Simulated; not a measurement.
# NbW: bonding charge in real space, part 2 of 2

For NbW at its listed geometry, this session asks how the density differs from that of free atoms, which states sit where, how the functional moves the density, where an added electron goes, how the density follows a moved atom and where a hole goes.

DFT PBE, scalar-relativistic, plane waves, PAW. The steps go on from the part before.

**6. Adding 0.5 electron a cell**

A uniform background keeps the cell neutral, and the atoms stay fixed.

File input.yaml:

```yaml
crystal:
  lattice:
    - [1.61742925, -2.2736268592, 0.0]
    - [1.61742925, 2.2736268592, 0.0]
    - [0.0, 0.0, 4.5984946638]
  atoms:
    - { symbol: Nb, position: [0.0, 0.0, 0.0] }
    - { symbol: W, position: [0.5, 0.5, 0.5] }
total_charge: -0.5
basis:
  ecutwfc: 500
  fft_grid_basis: typed
kpoints:
  mp_grid: { grid: [12, 12, 8] }
hamiltonian:
  xc: pbe
scf:
  occupations: { method: gaussian, width: 0.05 }
output:
  forces: true
  stress: true
  eigenvalues: true
  bader: true
  write_density: true
  volumetric_format: npy
```

Command:

```
$ dft run input.yaml --threads 1 --pin off --max-ram 2560MiB --backend cpu --events-out ev --progress --plain --runs-dir out
```

The program printed, cut to the lines that bear on the results:

```text
Warning: RAYON_NUM_THREADS=1 ignored (pool sized by the plan → 1); use --threads N
[...]
Pseudopotentials: kind: paw
Pseudopotential: Nb, paw, valence charge 13, recommended cutoff 420 eV (normal), Nb.paw
Pseudopotential: W, paw, valence charge 14, recommended cutoff 420 eV (normal), W.paw
Functional definition: PBE
[...]
Crystal: 2 atoms, lattice volume = 33.821 Å³
Basis set: ecut = 500 eV, 865 PW (Γ), exchange–correlation on 48×48×72 points (8 copies of the dense FFT grid, shifted against one another)
Bands: 18, of which v1, the nominal top of the filled ones, is band 14 counted from 1 (13 counted from 0)
Symmetry: 8 space group operations
Space group: Cmmm (ITA 65), of the structure as read, at distance tolerance 3.2e-5 Å
k-points: 215 of 1152
[...]
SCF iter   1: F=—  HF=-14927.393855 eV  |F-HF|=—  |Δ(HF+E_count)|=         —  Δρ=3.40e-2  dr2=4.45e-1  ethr=1.77e-3  ⟨swp⟩=5.3  Hψ=16939  notcnv=0
[...]
SCF converged after 7 iterations
Free energy (F): -14927.213508 eV
[...]
E sigma→0 (E₀):  -14927.213051 eV
Entropy (-TS):   -0.000913 eV (-0.456 meV/atom)
Fermi energy:    20.210179 eV
[...]
--- Forces (eV/Å), atoms counted from 1 ---
  atom   1  Nb     0.00000000     0.00000000     0.00000000
  atom   2  W      0.00000000     0.00000000     0.00000000
[...]
--- Stress (GPa, compression-positive) ---
      -10.809918       0.000000       0.000000
        0.000000     -10.232340       0.000000
        0.000000       0.000000     -11.040054
  P = ⅓ Tr σ = -10.6941 GPa (-106.941 kbar)
--- Band table (eV; the first three rows and the last of 215) ---
  k-point 0: bands = ["-53.5607", "-34.3978", "-17.8966", "-17.5304", "-17.3302", "-10.4869", "-9.9300", "-9.7050", "11.9959", "15.1968", "17.3141", "19.5906", "19.6252", "19.6969", "21.3793", "22.5285", "22.6845", "23.1622"]
[...]
--- Bader charges: 2 sites ---
  site symbol  charge [e]  shift [e]
     0     Nb      0.2318     0.0000
     1      W     -0.7318     0.0000
  estimated error of the sums over rays = 5.5e-4 e
```

It took 15 s on 1 thread of Intel Xeon 6975P-C (Granite Rapids), shared host; peak memory 0.5 GiB.

Change of density for each electron added.

Density after less before, for each carrier, in a lattice plane of the grid's cell (edges 2.79 and 4.60 Å, at 0.000 of the third edge), which holds Nb.

Values in 10⁻³ per Å³, 12 rows by 8 columns:
```
46.21 42.64 33.15 28.07 28.53 28.07 33.15 42.64
34.76 26.82 22.08 25.14 26.96 25.14 22.08 26.82
24.03 23.16 23.65 25.70 26.64 25.70 23.65 23.16
24.61 24.85 25.64 26.55 26.89 26.55 25.64 24.85
23.68 23.83 24.92 26.87 27.81 26.87 24.92 23.83
22.38 22.31 23.65 26.98 28.81 26.98 23.65 22.31
23.68 23.83 24.92 26.87 27.81 26.87 24.92 23.83
24.61 24.85 25.64 26.55 26.89 26.55 25.64 24.85
24.03 23.16 23.65 25.70 26.64 25.70 23.65 23.16
34.76 26.82 22.08 25.14 26.96 25.14 22.08 26.82
46.21 42.64 33.15 28.07 28.53 28.07 33.15 42.64
38.27 53.28 48.46 31.98 29.95 31.98 48.46 53.28
```
Columns run along the first of these edges and rows up along the second, over one cell in 8 and 12 even steps from the bottom left corner. Atoms in the plane (fractional): Nb at (0.00, 0.00).

Describe the change of density.

- In space (atomic cells sized by Bader volumes, not orbital character) the change of density that the added electron brings, screening included, divides as W about 55 % and Nb about 45 %; this need not match the band edge's orbital character.
- Outside the cores it is densest at the edge of the W core regions.
- There is almost no counter-flow of charge.

**7. Moving Nb1 by 0.10 Å**

The shift is (0.090, -0.009, 0.042) Å; all periodic copies of the atom move with it.

File input.yaml:

```yaml
crystal:
  lattice:
    - [1.61742925, -2.2736268592, 0.0]
    - [1.61742925, 2.2736268592, 0.0]
    - [0.0, 0.0, 4.5984946638]
  atoms:
    - { symbol: Nb, position: [0.0298396439, 0.0260260765, 0.0091233174] }
    - { symbol: W, position: [0.5, 0.5, 0.5] }
basis:
  ecutwfc: 500
  fft_grid_basis: typed
kpoints:
  mp_grid: { grid: [12, 12, 8] }
hamiltonian:
  xc: pbe
scf:
  occupations: { method: gaussian, width: 0.05 }
output:
  forces: true
  stress: true
  eigenvalues: true
  bader: true
  write_density: true
  volumetric_format: npy
```

Command:

```
$ dft run input.yaml --threads 1 --pin off --max-ram 2560MiB --backend cpu --events-out ev --progress --plain --runs-dir out
```

The program printed, cut to the lines that bear on the results:

```text
Warning: RAYON_NUM_THREADS=1 ignored (pool sized by the plan → 1); use --threads N
[...]
[... 4 set-up lines as earlier in the session ...]
[...]
Crystal: 2 atoms, lattice volume = 33.821 Å³
Basis set: ecut = 500 eV, 865 PW (Γ), exchange–correlation on 48×48×72 points (8 copies of the dense FFT grid, shifted against one another)
Bands: 18, of which v1, the nominal top of the filled ones, is band 14 counted from 1 (13 counted from 0)
Symmetry: 1 space group operations
Space group: P1 (ITA 1), of the structure as read, at distance tolerance 3.2e-5 Å
k-points: 580 of 1152 (time reversal used)
[...]
SCF converged after 6 iterations
Free energy (F): -14937.174935 eV
[...]
E sigma→0 (E₀):  -14937.174272 eV
Entropy (-TS):   -0.001326 eV (-0.663 meV/atom)
Fermi energy:    19.766970 eV
[...]
--- Forces (eV/Å), atoms counted from 1 ---
  atom   1  Nb    -0.63349198     0.05161439    -0.48078928
  atom   2  W      0.63350316    -0.05161449     0.48101275
[...]
--- Stress (GPa, compression-positive) ---
        0.092730       0.024258       0.208546
        0.024258       1.300632      -0.033472
        0.208547      -0.033472       1.280620
  P = ⅓ Tr σ = 0.8913 GPa (8.913 kbar)
--- Band table (eV; the first three rows and the last of 580) ---
  k-point 0: bands = ["-53.6345", "-34.4572", "-17.9628", "-17.5727", "-17.3759", "-10.5265", "-9.9983", "-9.7642", "12.1679", "15.3179", "17.4035", "19.6206", "19.6402", "19.7658", "21.5520", "22.5823", "22.7399", "23.1776"]
[...]
--- Bader charges: 2 sites ---
  site symbol  charge [e]  shift [e]
     0     Nb      0.4319     0.0001
     1      W     -0.4319     0.0001
  estimated error of the sums over rays = 4.9e-4 e
```

Wall time 29 s (1 thread of Intel Xeon 6975P-C (Granite Rapids), shared host); peak memory 0.78 GiB.

Change of the density less the rigid motion of the neutral atom's own density.

About 0.10 e is rearranged in the cell. The largest gain outside the cores, 0.05 e/Å³, lies at the edge of the Nb core regions, and the largest loss, 0.04 e/Å³, at the edge of the Nb core regions.

The force on it changes by 0.78 eV/Å along the move, against it: a stiffness of about 7.8 eV/Å² for this sublattice shift.

**8. Removing 0.5 electron a cell**

A uniform background keeps the cell neutral, and the atoms stay fixed.

File input.yaml:

```yaml
crystal:
  lattice:
    - [1.61742925, -2.2736268592, 0.0]
    - [1.61742925, 2.2736268592, 0.0]
    - [0.0, 0.0, 4.5984946638]
  atoms:
    - { symbol: Nb, position: [0.0, 0.0, 0.0] }
    - { symbol: W, position: [0.5, 0.5, 0.5] }
total_charge: 0.5
basis:
  ecutwfc: 500
  fft_grid_basis: typed
kpoints:
  mp_grid: { grid: [12, 12, 8] }
hamiltonian:
  xc: pbe
scf:
  occupations: { method: gaussian, width: 0.05 }
output:
  forces: true
  stress: true
  eigenvalues: true
  bader: true
  write_density: true
  volumetric_format: npy
```

Command:

```
$ dft run input.yaml --threads 1 --pin off --max-ram 2560MiB --backend cpu --events-out ev --progress --plain --runs-dir out
```

The program printed, cut to the lines that bear on the results:

```text
Warning: RAYON_NUM_THREADS=1 ignored (pool sized by the plan → 1); use --threads N
[...]
[... 4 set-up lines as earlier in the session ...]
[...]
Crystal: 2 atoms, lattice volume = 33.821 Å³
Basis set: ecut = 500 eV, 865 PW (Γ), exchange–correlation on 48×48×72 points (8 copies of the dense FFT grid, shifted against one another)
Bands: 18, of which v1, the nominal top of the filled ones, is band 13 counted from 1 (12 counted from 0)
[... 2 set-up lines as earlier in the session ...]
k-points: 215 of 1152
[...]
SCF iter   1: F=—  HF=-14947.211667 eV  |F-HF|=—  |Δ(HF+E_count)|=         —  Δρ=3.41e-2  dr2=4.74e-1  ethr=1.77e-3  ⟨swp⟩=5.4  Hψ=17522  notcnv=0
[...]
SCF converged after 7 iterations
Free energy (F): -14947.028433 eV
[...]
E sigma→0 (E₀):  -14947.027027 eV
Entropy (-TS):   -0.002811 eV (-1.406 meV/atom)
Fermi energy:    19.545395 eV
[...]
--- Forces (eV/Å), atoms counted from 1 ---
  atom   1  Nb     0.00000000     0.00000000     0.00000000
  atom   2  W      0.00000000     0.00000000     0.00000000
[...]
--- Stress (GPa, compression-positive) ---
       13.028192       0.000000       0.000000
        0.000000      13.246174       0.000000
        0.000000       0.000000      13.568112
  P = ⅓ Tr σ = 13.2808 GPa (132.808 kbar)
--- Band table (eV; the first three rows and the last of 215) ---
  k-point 0: bands = ["-53.7146", "-34.5510", "-18.0208", "-17.6223", "-17.4273", "-10.5992", "-10.0912", "-9.8573", "12.3350", "15.4250", "17.4757", "19.6767", "19.7194", "19.7846", "21.6871", "22.6480", "22.7707", "23.1914"]
[...]
--- Bader charges: 2 sites ---
  site symbol  charge [e]  shift [e]
     0     Nb      0.6527     0.0000
     1      W     -0.1527     0.0000
  estimated error of the sums over rays = 4.5e-4 e
```

It took 15 s on 1 thread of Intel Xeon 6975P-C (Granite Rapids), shared host; peak memory 0.51 GiB.

Change of density for each electron removed.

Density after less before, for each carrier, in a lattice plane of the grid's cell (edges 2.79 and 4.60 Å, at 0.000 of the third edge), which holds Nb.

Values in 10⁻³ per Å³, 12 rows by 8 columns:
```
-44.50 -41.86 -38.91 -30.72 -29.20 -30.72 -38.91 -41.86
-40.30 -31.72 -25.03 -25.53 -26.38 -25.53 -25.03 -31.72
-26.06 -25.02 -24.80 -26.03 -26.66 -26.03 -24.80 -25.02
-22.81 -23.70 -25.63 -27.18 -27.67 -27.18 -25.63 -23.70
-20.87 -21.93 -24.81 -27.86 -29.04 -27.86 -24.81 -21.93
-19.70 -20.58 -23.82 -28.26 -30.27 -28.26 -23.82 -20.58
-20.87 -21.93 -24.81 -27.86 -29.04 -27.86 -24.81 -21.93
-22.81 -23.70 -25.63 -27.18 -27.67 -27.18 -25.63 -23.70
-26.06 -25.02 -24.80 -26.03 -26.66 -26.03 -24.80 -25.02
-40.30 -31.72 -25.03 -25.53 -26.38 -25.53 -25.03 -31.72
-44.50 -41.86 -38.91 -30.72 -29.20 -30.72 -38.91 -41.86
-41.84 -51.03 -57.59 -37.35 -32.29 -37.35 -57.59 -51.03
```
Columns run along the first of these edges and rows up along the second, over one cell in 8 and 12 even steps from the bottom left corner. Atoms in the plane (fractional): Nb at (0.00, 0.00).

On which atoms does the carrier sit?

- In space (atomic cells sized by Bader volumes, not orbital character) the change of density that the hole brings, screening included, divides as W about 55 % and Nb about 45 %; this need not match the band edge's orbital character.
- Outside the cores it is densest at the edge of the W core regions.
- There is almost no counter-flow of charge.

**9. What came out**

What follows sums up all 2 parts.

| quantity | value |
| --- | --- |
| gap on the mesh | none (metal) |
| pressure | 0.4 GPa |
| Bader charges | Nb +0.43, W -0.43 e |
| the states at the Fermi level | Nb 4d (50 %) and W 5d (40 %) |
| with r2SCAN | gap none (metal), -2.2 GPa, 19 s against 16 s |
| stiffness against the shift of Nb1 | 7.8 eV/Å² |

Nb–Nb (2.79 Å): Δρ is +0.05 e/Å³ at the midpoint. W–W (2.79 Å): Δρ is +0.05 e/Å³ at the midpoint. r2SCAN has more density 1.8 Å from a Nb nucleus (up to 0.005 e/Å³) and less at the edge of the W core regions (by 0.01 e/Å³). In space (atomic cells sized by Bader volumes, not orbital character) the change of density that the added electron brings, screening included, divides as W about 55 % and Nb about 45 %; this need not match the band edge's orbital character. In space (atomic cells sized by Bader volumes, not orbital character) the change of density that the hole brings, screening included, divides as W about 55 % and Nb about 45 %; this need not match the band edge's orbital character. Spin-orbit coupling is left out for W.
